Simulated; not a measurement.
# CH₄BClSn: a spread of methods, bases and states

How do the results and run time of CH₄BClSn respond when the settings are drawn wide?

Method: the settings change from run to run; program: unnamed code, Gaussian basis.

## (1) The geometry

The structure was relaxed beforehand with PBE0-D4/def2-TZVP. Sn takes a core potential in def2 sets; no spin-orbit term is included.

8 atoms, charge 0, spin multiplicity 1.

Atoms are counted from 1 here; the program's logs count them from 0.

Bond lengths: Cl1–Sn2 2.629 Å, Cl1–B3 1.985 Å, Sn2–B3 2.396 Å, Sn2–C4 2.183 Å, Sn2–H5 2.063 Å, B3–C4 1.581 Å, B3–H5 1.322 Å, B3–H6 1.197 Å, C4–H7 1.092 Å, C4–H8 1.087 Å. Angles: Sn2–Cl1–B3 60.7°, Cl1–Sn2–B3 46.2°, Cl1–Sn2–C4 70.2°, Cl1–Sn2–H5 63.8°, B3–Sn2–C4 40.0°, B3–Sn2–H5 33.4°, C4–Sn2–H5 67.4°, Cl1–B3–Sn2 73.1°, Cl1–B3–C4 102.4°, Cl1–B3–H5 97.5°, Cl1–B3–H6 111.5°, Sn2–B3–C4 62.7°, Sn2–B3–H5 59.3°, Sn2–B3–H6 162.1°, C4–B3–H5 108.4°, C4–B3–H6 129.8°, H5–B3–H6 102.8°, Sn2–C4–B3 77.3° and more.

## (2) PBE/x2c-TZVPPall

This run has multiplicity 3.

in.yaml

```yaml
crystal:
  periodic: [false, false, false]
  atoms:
    - {symbol: Cl, position_ang: [-1.567472, 1.298925, -0.103281]}
    - {symbol: Sn, position_ang: [0.040301, 0.220533, -1.881263]}
    - {symbol: B, position_ang: [0.143640, 0.492025, 0.497205]}
    - {symbol: C, position_ang: [0.036625, -0.983127, -0.060365]}
    - {symbol: H, position_ang: [0.946843, 1.179670, -0.295581]}
    - {symbol: H, position_ang: [0.451985, 0.878538, 1.587255]}
    - {symbol: H, position_ang: [0.920354, -1.613009, 0.058120]}
    - {symbol: H, position_ang: [-0.880174, -1.530553, 0.142011]}
basis:
  gaussian: {orbitals: x2c-TZVPPall}
magnetization: {spin_polarized: true, initial_magnetization: 2}
hamiltonian: {xc: {name: PBE}}
output: {forces: true}
```

Run with:

```bash
> dft run in.yaml --threads 2 --pin off --events-out ev --progress --plain --max-ram 4352MiB
```

The log of the run, shortened:

```text
Functional definition: PBE
  name "PBE"
  cite "Perdew, Burke & Ernzerhof, Phys. Rev. Lett. 77, 3865 (1996) doi:10.1103/PhysRevLett.77.3865"
  parent pbe
[...]
1451 factors; their error is unknown
[...]
mean field -182395.65667800 eV, -6702.9167506999 hartree, gradient 7.9e-6 eV, S^2 2.004194; 5 other end points of the search recorded, 0 dependent functions left out
[...]
reference -182395.65671790 eV, -6702.9167521663 hartree; 42, 40 occupied and 178, 180 virtual orbitals, 1451 factors
Total energy: -182395.65671790 eV, -6702.9167521663 hartree
Relativity: scalar
Atom 0 at    -1.567472     1.298925    -0.103281 Å, force    -0.335319     0.704345     0.861329 eV/Å
Atom 1 at     0.040301     0.220533    -1.881263 Å, force     0.109080    -0.273514    -2.634784 eV/Å
Atom 2 at     0.143640     0.492025     0.497205 Å, force     0.068941     1.613256    -0.940572 eV/Å
Atom 3 at     0.036625    -0.983127    -0.060365 Å, force     0.710962    -0.989246     1.836941 eV/Å
Atom 4 at     0.946843     1.179670    -0.295581 Å, force    -0.288247    -0.293599     0.941195 eV/Å
Atom 5 at     0.451985     0.878538     1.587255 Å, force    -0.153189    -0.475375     0.460819 eV/Å
Atom 6 at     0.920354    -1.613009     0.058120 Å, force     0.155215    -0.128507    -0.224090 eV/Å
Atom 7 at    -0.880174    -1.530553     0.142011 Å, force    -0.267445    -0.157360    -0.300837 eV/Å
Dipole moment:     0.180123    -0.305937    -0.112340 e Å
```

Run time: 16 s. Hardware: 2 threads of Arm Neoverse V1, shared host; peak memory 0.48 GiB.

Largest force 2.651 eV/Å, dipole 1.79 D, ⟨S²⟩ 2.004.

## (3) SPW92/def2-SVPD

Set apart from the defaults: the search for lower states set to off.

Edit in.yaml of step 2 so:

```diff
@@ -12,5 +12,4 @@
 basis:
-  gaussian: {orbitals: x2c-TZVPPall}
-magnetization: {spin_polarized: true, initial_magnetization: 2}
-hamiltonian: {xc: {name: PBE}}
-output: {forces: true}
+  gaussian: {orbitals: def2-SVPD}
+hamiltonian: {xc: {name: SPW92}}
+scf: {lower_state_search: off}
```

Same command.

The log of the run, shortened:

```text
Functional definition: SPW92
  name "SPW92"
  cite "Dirac, Proc. Camb. Phil. Soc. 26, 376 (1930) doi:10.1017/S0305004100016108"
  cite "Slater, Phys. Rev. 81, 385 (1951) doi:10.1103/PhysRev.81.385"
  cite "Perdew & Wang, Phys. Rev. B 45, 13244 (1992) doi:10.1103/PhysRevB.45.13244"
[...]
1213 factors; their error is unknown
[...]
mean field -20060.57414133 eV, -737.2125021485 hartree, gradient 1.9e-6 eV, S^2 0.000000; 0 other end points of the search recorded, 0 dependent functions left out
reference -20060.57418428 eV, -737.2125037266 hartree; 27, 27 occupied and 104, 104 virtual orbitals, 1213 factors
Total energy: -20060.57418428 eV, -737.2125037266 hartree
Checks for a lower state left out: stability, starts, cluster_reference, orbital_swaps, neighbouring_geometries, increment
```

Wall time 0.9 s (2 threads of Arm Neoverse V1, shared host).

## (4) r2SCAN/def2-SVPD

Options: charge +1, multiplicity 2, restricted open-shell orbitals, a point charge of 2.00 e beside it, D4 dispersion.

Edit in.yaml of step 3 so:

```diff
@@ -12,4 +12,5 @@
 basis:
-  gaussian: {orbitals: def2-SVPD}
-hamiltonian: {xc: {name: SPW92}}
-scf: {lower_state_search: off}
+  gaussian: {orbitals: def2-SVPD, point_charges: [{charge: 2.00, position_ang: [5.054, 0.515, -0.616]}]}
+total_charge: 1
+magnetization: {spin_polarized: false, initial_magnetization: 1}
+hamiltonian: {xc: {name: r2SCAN}, dispersion: d4}
```

Launched as before.

The log of the run, shortened:

```text
Functional definition: r2SCAN
  name "r2SCAN"
  cite "Furness, Kaplan, Ning, Perdew & Sun, J. Phys. Chem. Lett. 11, 8208 (2020) doi:10.1021/acs.jpclett.0c02405"
  cite "Furness, Kaplan, Ning, Perdew & Sun, J. Phys. Chem. Lett. 11, 9248 (2020) doi:10.1021/acs.jpclett.0c03077"
  parent r2scan
[...]
1213 factors; their error is unknown
[...]
mean field -20114.73155053 eV, -739.2027502274 hartree, gradient 3.5e-5 eV, S^2 0.750000; 2 other end points of the search recorded, 0 dependent functions left out
reference -20114.73158079 eV, -739.2027513392 hartree; 27, 26 occupied and 104, 105 virtual orbitals, 1213 factors
Total energy: -20114.77220816 eV, -739.2042443676 hartree
```

Wall time 19 s (2 threads of Arm Neoverse V1, shared host).

## (5) r2SCAN50/def2-TZVPD

Options: atoms shaken by 0.08 Å.

in.yaml

```yaml
crystal:
  periodic: [false, false, false]
  atoms:
    - {symbol: Cl, position_ang: [-1.593888, 1.328145, -0.044290]}
    - {symbol: Sn, position_ang: [0.058527, 0.188946, -1.794186]}
    - {symbol: B, position_ang: [0.133837, 0.504820, 0.643945]}
    - {symbol: C, position_ang: [-0.093632, -1.053472, -0.100957]}
    - {symbol: H, position_ang: [0.978286, 1.133591, -0.349302]}
    - {symbol: H, position_ang: [0.369485, 0.930364, 1.629538]}
    - {symbol: H, position_ang: [0.918710, -1.600098, 0.134341]}
    - {symbol: H, position_ang: [-1.003508, -1.641010, 0.152448]}
basis:
  gaussian: {orbitals: def2-TZVPD}
hamiltonian: {xc: {name: r2SCAN50}}
output: {forces: true}
```

Same command.

The log of the run, shortened:

```text
Functional definition: r2SCAN50
  name "r2SCAN50"
  cite "Bursch, Neugebauer, Ehlert & Grimme, J. Chem. Phys. 156, 134105 (2022) doi:10.1063/5.0086040"
  cite "Furness, Kaplan, Ning, Perdew & Sun, J. Phys. Chem. Lett. 11, 8208 (2020) doi:10.1021/acs.jpclett.0c02405"
  cite "Furness, Kaplan, Ning, Perdew & Sun, J. Phys. Chem. Lett. 11, 9248 (2020) doi:10.1021/acs.jpclett.0c03077"
  parent r2scan
[...]
1510 factors; their error is unknown
[...]
mean field -20131.99877685 eV, -739.8373090904 hartree, gradient 2.6e-5 eV, S^2 0.000000; 0 other end points of the search recorded, 0 dependent functions left out
[...]
reference -20131.99878990 eV, -739.8373095701 hartree; 27, 27 occupied and 185, 185 virtual orbitals, 1510 factors
Total energy: -20131.99878990 eV, -739.8373095701 hartree
Atom 0 at    -1.593888     1.328145    -0.044290 Å, force     0.447929     0.047857     0.005177 eV/Å
Atom 1 at     0.058527     0.188946    -1.794186 Å, force    -0.327058     0.258234    -0.236197 eV/Å
Atom 2 at     0.133837     0.504820     0.643945 Å, force    -1.757627    -2.478998    -4.991330 eV/Å
Atom 3 at    -0.093632    -1.053472    -0.100957 Å, force     2.333588     0.477186     2.762022 eV/Å
Atom 4 at     0.978286     1.133591    -0.349302 Å, force    -0.360683    -0.288642     1.064990 eV/Å
Atom 5 at     0.369485     0.930364     1.629538 Å, force     0.845653     0.732285     2.310783 eV/Å
Atom 6 at     0.918710    -1.600098     0.134341 Å, force    -2.218510     0.582583    -0.677358 eV/Å
Atom 7 at    -1.003508    -1.641010     0.152448 Å, force     1.036709     0.669494    -0.238086 eV/Å
Dipole moment:     0.283895    -0.245595    -0.407878 e Å
```

Wall time 13 s (2 threads of Arm Neoverse V1, shared host); peak memory 0.64 GiB.

Largest force 5.844 eV/Å, dipole 2.66 D.

## (6) SPW92/STO-3G

in.yaml

```yaml
crystal:
  periodic: [false, false, false]
  atoms:
    - {symbol: Cl, position_ang: [-1.567472, 1.298925, -0.103281]}
    - {symbol: Sn, position_ang: [0.040301, 0.220533, -1.881263]}
    - {symbol: B, position_ang: [0.143640, 0.492025, 0.497205]}
    - {symbol: C, position_ang: [0.036625, -0.983127, -0.060365]}
    - {symbol: H, position_ang: [0.946843, 1.179670, -0.295581]}
    - {symbol: H, position_ang: [0.451985, 0.878538, 1.587255]}
    - {symbol: H, position_ang: [0.920354, -1.613009, 0.058120]}
    - {symbol: H, position_ang: [-0.880174, -1.530553, 0.142011]}
basis:
  gaussian: {orbitals: STO-3G}
hamiltonian: {xc: {name: SPW92}}
```

Launched as before.

The log of the run:

```text
Functional definition: SPW92
  name "SPW92"
  cite "Dirac, Proc. Camb. Phil. Soc. 26, 376 (1930) doi:10.1017/S0305004100016108"
  cite "Slater, Phys. Rev. 81, 385 (1951) doi:10.1103/PhysRev.81.385"
  cite "Perdew & Wang, Phys. Rev. B 45, 13244 (1992) doi:10.1103/PhysRevB.45.13244"
  exchange = slater_x
  correlation = pw_c
653 factors; integrals over basis functions are off by at most 6.9e-5 eV
mean field evaluation 1: about -176250.9215 eV, gradient 1.9e1 eV
mean field evaluation 2: about -176246.9658 eV, gradient 3.6e1 eV
mean field evaluation 4: about -176252.4904 eV, gradient 1.4e0 eV
mean field evaluation 8: about -176252.4149 eV, gradient 4.1e-2 eV
mean field -176252.41488388 eV, -6477.1567788050 hartree, gradient 7.4e-6 eV, S^2 0.000000; 0 other end points of the search recorded, 0 dependent functions left out
reference -176252.41490354 eV, -6477.1567795275 hartree; 41, 41 occupied and 9, 9 virtual orbitals, 653 factors
Total energy: -176252.41490354 eV, -6477.1567795275 hartree
```

Run time: 0.7 s. Hardware: 2 threads of Arm Neoverse V1, shared host.

## (7) LC-wPBE/STO-3G

Edit in.yaml of step 6 so:

```diff
@@ -13,2 +13,2 @@
   gaussian: {orbitals: STO-3G}
-hamiltonian: {xc: {name: SPW92}}
+hamiltonian: {xc: {name: LC-wPBE}}
```

Launched as before.

The log of the run, shortened:

```text
Functional definition: LC-wPBE
  name "LC-wPBE"
  cite "Vydrov & Scuseria, J. Chem. Phys. 125, 234109 (2006) doi:10.1063/1.2409292"
  cite "Heyd & Scuseria, J. Chem. Phys. 120, 7274 (2004) doi:10.1063/1.1668634"
  cite "Ernzerhof & Perdew, J. Chem. Phys. 109, 3313 (1998) doi:10.1063/1.476928"
  cite "Perdew, Burke & Ernzerhof, Phys. Rev. Lett. 77, 3865 (1996) doi:10.1103/PhysRevLett.77.3865"
  parent pbe
[...]
653 factors; integrals over basis functions are off by at most 6.9e-5 eV
204 factors; integrals over basis functions are off by at most 2.5e-6 eV
[...]
mean field -176447.54041187 eV, -6484.3275096978 hartree, gradient 6.4e-6 eV, S^2 0.000000; 0 other end points of the search recorded, 0 dependent functions left out
reference -176447.54041188 eV, -6484.3275096980 hartree; 41, 41 occupied and 9, 9 virtual orbitals, 653 factors
Total energy: -176447.54041188 eV, -6484.3275096980 hartree
```

Run time: 1.2 s. Hardware: 2 threads of Arm Neoverse V1, shared host.

## (8) LC-wPBE/def2-TZVPP

This run has atoms shaken by 0.08 Å.

in.yaml

```yaml
crystal:
  periodic: [false, false, false]
  atoms:
    - {symbol: Cl, position_ang: [-1.387506, 1.398593, -0.109248]}
    - {symbol: Sn, position_ang: [0.031618, 0.293680, -2.016133]}
    - {symbol: B, position_ang: [0.174161, 0.592819, 0.433317]}
    - {symbol: C, position_ang: [0.123141, -1.006108, -0.015995]}
    - {symbol: H, position_ang: [0.953569, 0.973043, -0.373674]}
    - {symbol: H, position_ang: [0.407254, 0.966046, 1.526204]}
    - {symbol: H, position_ang: [0.912700, -1.549149, -0.015857]}
    - {symbol: H, position_ang: [-0.977874, -1.546332, 0.019325]}
basis:
  gaussian: {orbitals: def2-TZVPP}
hamiltonian: {xc: {name: LC-wPBE}}
```

Launched as before.

The log of the run, shortened:

```text
Functional definition: LC-wPBE
  name "LC-wPBE"
  cite "Vydrov & Scuseria, J. Chem. Phys. 125, 234109 (2006) doi:10.1063/1.2409292"
  cite "Heyd & Scuseria, J. Chem. Phys. 120, 7274 (2004) doi:10.1063/1.1668634"
  cite "Ernzerhof & Perdew, J. Chem. Phys. 109, 3313 (1998) doi:10.1063/1.476928"
  cite "Perdew, Burke & Ernzerhof, Phys. Rev. Lett. 77, 3865 (1996) doi:10.1103/PhysRevLett.77.3865"
  parent pbe
[...]
1267 factors; their error is unknown
393 factors; integrals over basis functions are off by at most 2.2e-5 eV
[...]
mean field -20129.00609517 eV, -739.7273300670 hartree, gradient 5.9e-5 eV, S^2 0.000000; 0 other end points of the search recorded, 0 dependent functions left out
reference -20129.00609517 eV, -739.7273300673 hartree; 27, 27 occupied and 183, 183 virtual orbitals, 1267 factors
Total energy: -20129.00609517 eV, -739.7273300673 hartree
```

It took 4.4 s on 2 threads of Arm Neoverse V1, shared host.

## (9) RPBE/def2-SVP

This run has high accuracy.

in.yaml

```yaml
crystal:
  periodic: [false, false, false]
  atoms:
    - {symbol: Cl, position_ang: [-1.567472, 1.298925, -0.103281]}
    - {symbol: Sn, position_ang: [0.040301, 0.220533, -1.881263]}
    - {symbol: B, position_ang: [0.143640, 0.492025, 0.497205]}
    - {symbol: C, position_ang: [0.036625, -0.983127, -0.060365]}
    - {symbol: H, position_ang: [0.946843, 1.179670, -0.295581]}
    - {symbol: H, position_ang: [0.451985, 0.878538, 1.587255]}
    - {symbol: H, position_ang: [0.920354, -1.613009, 0.058120]}
    - {symbol: H, position_ang: [-0.880174, -1.530553, 0.142011]}
basis:
  gaussian: {orbitals: def2-SVP}
hamiltonian: {xc: {name: RPBE}}
accuracy: high
output: {forces: true}
```

Same command.

The log of the run, shortened:

```text
Functional definition: RPBE
  name "RPBE"
  cite "Hammer, Hansen & Nørskov, Phys. Rev. B 59, 7413 (1999) doi:10.1103/PhysRevB.59.7413"
  cite "Perdew, Burke & Ernzerhof, Phys. Rev. Lett. 77, 3865 (1996) doi:10.1103/PhysRevLett.77.3865"
[...]
2232 factors; integrals over basis functions are off by at most 4.0e-9 eV
[...]
mean field -20128.61119658 eV, -739.7128178116 hartree, gradient 2.7e-8 eV, S^2 0.000000; 0 other end points of the search recorded, 0 dependent functions left out
[...]
reference -20128.61119974 eV, -739.7128179276 hartree; 27, 27 occupied and 65, 65 virtual orbitals, 2232 factors
Total energy: -20128.61119974 eV, -739.7128179276 hartree
Atom 0 at    -1.567472     1.298925    -0.103281 Å, force    -0.552791     0.341113     0.178131 eV/Å
Atom 1 at     0.040301     0.220533    -1.881263 Å, force     0.178642     0.133786    -1.097933 eV/Å
Atom 2 at     0.143640     0.492025     0.497205 Å, force    -0.075204    -0.030004    -0.024881 eV/Å
Atom 3 at     0.036625    -0.983127    -0.060365 Å, force     0.043438    -0.094222     0.240810 eV/Å
Atom 4 at     0.946843     1.179670    -0.295581 Å, force     0.238300     0.187022     0.007623 eV/Å
Atom 5 at     0.451985     0.878538     1.587255 Å, force     0.190425     0.188709     0.497677 eV/Å
Atom 6 at     0.920354    -1.613009     0.058120 Å, force     0.494674    -0.377941     0.071601 eV/Å
Atom 7 at    -0.880174    -1.530553     0.142011 Å, force    -0.517485    -0.348463     0.126972 eV/Å
Dipole moment:     0.142557    -0.215649    -0.497513 e Å
```

Run time: 6.5 s. Hardware: 2 threads of Arm Neoverse V1, shared host.

Largest force 1.120 eV/Å, dipole 2.69 D.

## (10) PBE-QIDH/def2-SVP

This run has charge +1, multiplicity 2, finite nuclei, high accuracy.

Edit in.yaml of step 9 so:

```diff
@@ -12,5 +12,6 @@
 basis:
-  gaussian: {orbitals: def2-SVP}
-hamiltonian: {xc: {name: RPBE}}
+  gaussian: {orbitals: def2-SVP, nuclear_model: gaussian}
+total_charge: 1
+magnetization: {spin_polarized: true, initial_magnetization: 1}
+hamiltonian: {xc: {name: PBE-QIDH}}
 accuracy: high
-output: {forces: true}
```

Same command.

The log of the run, shortened:

```text
Functional definition: PBE-QIDH
  name "PBE-QIDH"
  cite "Brémond, Sancho-García, Pérez-Jiménez & Adamo, J. Chem. Phys. 141, 031101 (2014) doi:10.1063/1.4890314"
  cite "Perdew, Burke & Ernzerhof, Phys. Rev. Lett. 77, 3865 (1996) doi:10.1103/PhysRevLett.77.3865"
[...]
2229 factors; integrals over basis functions are off by at most 4.0e-9 eV
[...]
mean field -20097.37822297 eV, -738.5650272019 hartree, gradient 7.6e-8 eV, S^2 0.776757; 0 other end points of the search recorded, 0 dependent functions left out
11 core orbitals not correlated: weight in the atoms' cores, before any rotation towards them, 1.000 or more for the frozen orbitals, at most 0.000 for the correlated occupied ones
reference -20097.37822396 eV, -738.5650272385 hartree; 16, 15 occupied and 65, 66 virtual orbitals, 2229 factors
second order -13.68632745 eV of doubles, -0.00000000 eV of singles
Total energy: -20101.94033311 eV, -738.7326816574 hartree
```

Run time: 15 s. Hardware: 2 threads of Arm Neoverse V1, shared host; peak memory 0.51 GiB.

⟨S²⟩ 0.777.

## (11) All runs side by side

| level | charge | multiplicity | geometry | functions | energy (eV) | time |
| --- | --- | --- | --- | --- | --- | --- |
| PBE/x2c-TZVPPall | 0 | 3 | relaxed | 220 | -182395.657 | 16 s |
| SPW92/def2-SVPD | 0 | 1 | relaxed | 131 | -20060.574 | 0.9 s |
| r2SCAN/def2-SVPD | 1 | 2 | relaxed, point charge | 131 | -20114.772 | 19 s |
| r2SCAN50/def2-TZVPD | 0 | 1 | shaken | 212 | -20131.999 | 13 s |
| SPW92/STO-3G | 0 | 1 | relaxed | 50 | -176252.415 | 0.7 s |
| LC-wPBE/STO-3G | 0 | 1 | relaxed | 50 | -176447.540 | 1.2 s |
| LC-wPBE/def2-TZVPP | 0 | 1 | shaken | 210 | -20129.006 | 4.4 s |
| RPBE/def2-SVP | 0 | 1 | relaxed | 92 | -20128.611 | 6.5 s |
| PBE-QIDH/def2-SVP | 1 | 2 | relaxed | 92 | -20101.940 | 15 s |

## (12) Summary of results

| quantity | value |
| --- | --- |
| runs | 9 |
| quickest | SPW92/STO-3G, 0.7 s |
| slowest | r2SCAN/def2-SVPD, 19 s |
| spread of total energies, same state and geometry | 156387.0 eV |

r2SCAN/def2-SVPD took 26 times as long as SPW92/STO-3G. Total energies of the same state differ by 156387 eV between levels (basis, cores and relativity included), so only differences within one level mean anything. At the PBE0-D4/def2-TZVP geometry and in the same state, other levels leave forces up to 1.12 eV/Å (RPBE/def2-SVP), against 5.8 eV/Å where the atoms were moved.
